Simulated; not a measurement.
# C2H5B2F: a short trajectory

What does C2H5B2F do in its first 30 fs at constant energy, with the temperature set to 1500 K?

The runs use an electronic-structure code, Gaussian basis; PBE/6-31G*.

### 1 Structure used throughout

The structure was relaxed beforehand with PBE0-D4 in a triple-zeta def2 set.

SMILES `CC1BB1F`, 10 atoms, charge 0, spin multiplicity 1.

Atoms are counted from 1 here; the program's logs count them from 0.

Bond lengths: C1–C2 1.507 Å, C1–H6 1.094 Å, C1–H7 1.089 Å, C1–H8 1.094 Å, C2–B3 1.482 Å, C2–B4 1.714 Å, C2–H9 1.111 Å, B3–B4 1.514 Å, B3–H10 1.181 Å, B4–F5 1.305 Å. Angles: C2–C1–H6 111.0°, C2–C1–H7 110.2°, C2–C1–H8 111.0°, H6–C1–H7 108.7°, H6–C1–H8 107.2°, H7–C1–H8 108.7°, C1–C2–B3 128.4°, C1–C2–B4 175.5°, C1–C2–H9 106.6°, B3–C2–B4 56.0°, B3–C2–H9 125.0°, B4–C2–H9 69.0°, C2–B3–B4 69.8°, C2–B3–H10 130.3°, B4–B3–H10 159.9°, C2–B4–B3 54.2°, C2–B4–F5 128.7°, B3–B4–F5 177.1°.

### 2 Dynamics

The input, in.yaml:

```yaml
crystal:
  periodic: [false, false, false]
  atoms:
    - {symbol: C, position_ang: [-0.808709, -1.045793, 0.457594]}
    - {symbol: C, position_ang: [-0.023776, 0.138211, -0.044607]}
    - {symbol: B, position_ang: [1.444784, 0.273842, -0.192379]}
    - {symbol: B, position_ang: [0.752392, 1.537789, -0.657837]}
    - {symbol: F, position_ang: [0.215288, 2.653598, -1.070283]}
    - {symbol: H, position_ang: [-1.391864, -0.781145, 1.344601]}
    - {symbol: H, position_ang: [-0.135615, -1.862401, 0.714021]}
    - {symbol: H, position_ang: [-1.514924, -1.398068, -0.299998]}
    - {symbol: H, position_ang: [-0.764678, 0.928284, -0.289678]}
    - {symbol: H, position_ang: [2.310202, -0.495420, 0.041565]}
basis:
  gaussian: {orbitals: "6-31G*"}
hamiltonian: {xc: {name: PBE}}
md: {timestep: 1 fs, n_steps: 30, ensemble: nve, temperature: 1500, initial_velocities: maxwell_boltzmann, seed: 604}
```

Launch:

```sh
> dft run in.yaml --threads 2 --pin off --events-out ev --progress --plain --max-ram 4352MiB
```

What it wrote (excerpt; [...] marks lines left out):

```text
Functional definition: PBE
  name "PBE"
  cite "Perdew, Burke & Ernzerhof, Phys. Rev. Lett. 77, 3865 (1996) doi:10.1103/PhysRevLett.77.3865"
  parent pbe
[...]
960 factors; their error is unknown
[...]
mean field -6216.26841141 eV, -228.4436505813 hartree, gradient 2.5e-5 eV, S^2 0.000000; 0 other end points of the search recorded, 0 dependent functions left out
[...]
reference -6216.26843541 eV, -228.4436514633 hartree; 18, 18 occupied and 67, 67 virtual orbitals, 960 factors
md step     0: t =     0.00 fs  T =  1500.0 K  F+E_penalty+E_count = -6216.26841141 eV  E_kin = 1.551120 eV  conserved = -6214.71729142 eV  (29 SCF iters)
[...]
md step     7: t =     7.00 fs  T =   624.1 K  F+E_penalty+E_count = -6215.34325443 eV  E_kin = 0.645383 eV  conserved = -6214.69787145 eV  (32 SCF iters)
[...]
md step    14: t =    14.00 fs  T =   899.2 K  F+E_penalty+E_count = -6215.63299407 eV  E_kin = 0.929796 eV  conserved = -6214.70319792 eV  (31 SCF iters)
[...]
md step    21: t =    21.00 fs  T =   931.2 K  F+E_penalty+E_count = -6215.67048386 eV  E_kin = 0.962891 eV  conserved = -6214.70759240 eV  (32 SCF iters)
[...]
md step    28: t =    28.00 fs  T =   564.0 K  F+E_penalty+E_count = -6215.28935663 eV  E_kin = 0.583226 eV  conserved = -6214.70613083 eV  (31 SCF iters)
[...]
md step    29: t =    29.00 fs  T =   528.7 K  F+E_penalty+E_count = -6215.25093112 eV  E_kin = 0.546754 eV  conserved = -6214.70417714 eV  (32 SCF iters)
[...]
md step    30: t =    30.00 fs  T =   512.0 K  F+E_penalty+E_count = -6215.23034667 eV  E_kin = 0.529488 eV  conserved = -6214.70085886 eV  (51 SCF iters)
Total energy: -6215.23037142 eV, -228.4055033154 hartree
Atom 0 at    -0.812581    -1.123876     0.567016 Å, force     1.692562     2.742185     2.551138 eV/Å
Atom 1 at    -0.077849    -0.031566    -0.325186 Å, force    -0.862752    -0.147235    -0.631138 eV/Å
Atom 2 at     1.414936     0.342488    -0.165418 Å, force    -0.323528    -1.492280     0.328400 eV/Å
Atom 3 at     0.696397     1.629835    -0.572500 Å, force     0.723155    -1.405197     0.438538 eV/Å
Atom 4 at     0.294799     2.739913    -1.066065 Å, force    -0.953339     1.092275    -0.592685 eV/Å
Atom 5 at    -0.605490    -0.868302     1.701656 Å, force    -0.165262     0.538755    -1.507243 eV/Å
Atom 6 at    -0.254306    -2.053411     0.697539 Å, force    -0.670130    -0.971212    -1.292288 eV/Å
Atom 7 at    -1.896535    -0.961484     0.575973 Å, force    -0.203486    -1.153720    -0.672382 eV/Å
Atom 8 at    -0.779865     0.229190    -1.242445 Å, force     1.086072     0.061145     1.549963 eV/Å
Atom 9 at     2.151778    -0.351442     0.533432 Å, force    -0.323291     0.735285    -0.172305 eV/Å
Dipole moment:    -0.326851    -0.027093     0.034531 e Å
```

Wall time 47 s (2 threads of Arm Neoverse V1, shared host).

### 3 The trajectory

Every 2 steps, with energies from the start:

| time (fs) | T (K) | potential (meV) | conserved (meV) | C2–H9 (Å) |
| --- | --- | --- | --- | --- |
| 0.0 | 1500 | 0.0 | 0.00 | 1.111 |
| 2.0 | 1205 | 320.5 | 15.13 | 1.042 |
| 4.0 | 913 | 617.3 | 10.76 | 1.086 |
| 6.0 | 667 | 878.6 | 17.38 | 1.184 |
| 8.0 | 683 | 863.3 | 18.12 | 1.238 |
| 10.0 | 996 | 530.8 | 9.71 | 1.209 |
| 12.0 | 1150 | 365.2 | 3.36 | 1.119 |
| 14.0 | 899 | 635.4 | 14.09 | 1.050 |
| 16.0 | 677 | 863.1 | 12.30 | 1.089 |
| 18.0 | 578 | 970.5 | 17.47 | 1.181 |
| 20.0 | 762 | 777.4 | 14.62 | 1.226 |
| 22.0 | 1066 | 455.2 | 5.90 | 1.187 |
| 24.0 | 1041 | 479.2 | 4.13 | 1.088 |
| 26.0 | 699 | 846.5 | 17.73 | 1.029 |
| 28.0 | 564 | 979.1 | 11.16 | 1.090 |
| 30.0 | 512 | 1038.1 | 16.43 | 1.184 |

Positions (Å) and forces (eV/Å) at 30.0 fs:

```xyz
10

C    -0.813   -1.124    0.567    1.693    2.742    2.551
C    -0.078   -0.032   -0.325   -0.863   -0.147   -0.631
B     1.415    0.342   -0.165   -0.324   -1.492    0.328
B     0.696    1.630   -0.573    0.723   -1.405    0.439
F     0.295    2.740   -1.066   -0.953    1.092   -0.593
H    -0.605   -0.868    1.702   -0.165    0.539   -1.507
H    -0.254   -2.053    0.698   -0.670   -0.971   -1.292
H    -1.897   -0.961    0.576   -0.203   -1.154   -0.672
H    -0.780    0.229   -1.242    1.086    0.061    1.550
H     2.152   -0.351    0.533   -0.323    0.735   -0.172
```

### 4 Results

| quantity | value |
| --- | --- |
| length | 30 steps of 1.0 fs |
| temperature, first and last frame | 1500, 512 K |
| temperature, second half | mean 747 K, from 512 to 1110 K |
| swing of the potential | 1038 meV |
| largest change of the conserved energy | 19.42 meV |
| range of C2–H9 | 1.029 to 1.238 Å |

**Reading.** From 1500 K at the start the temperature swings between 512 and 1500 K: with 10 atoms it has no steady value yet; starting near a minimum, about half of the kinetic energy flows into the potential. The conserved energy moves by 19.42 meV, 1.9 % of the potential's swing, so the step is short enough for this stretch. C2–H9 swings most, by 0.21 Å; no bond breaks. A run of 30 fs gives no averages.
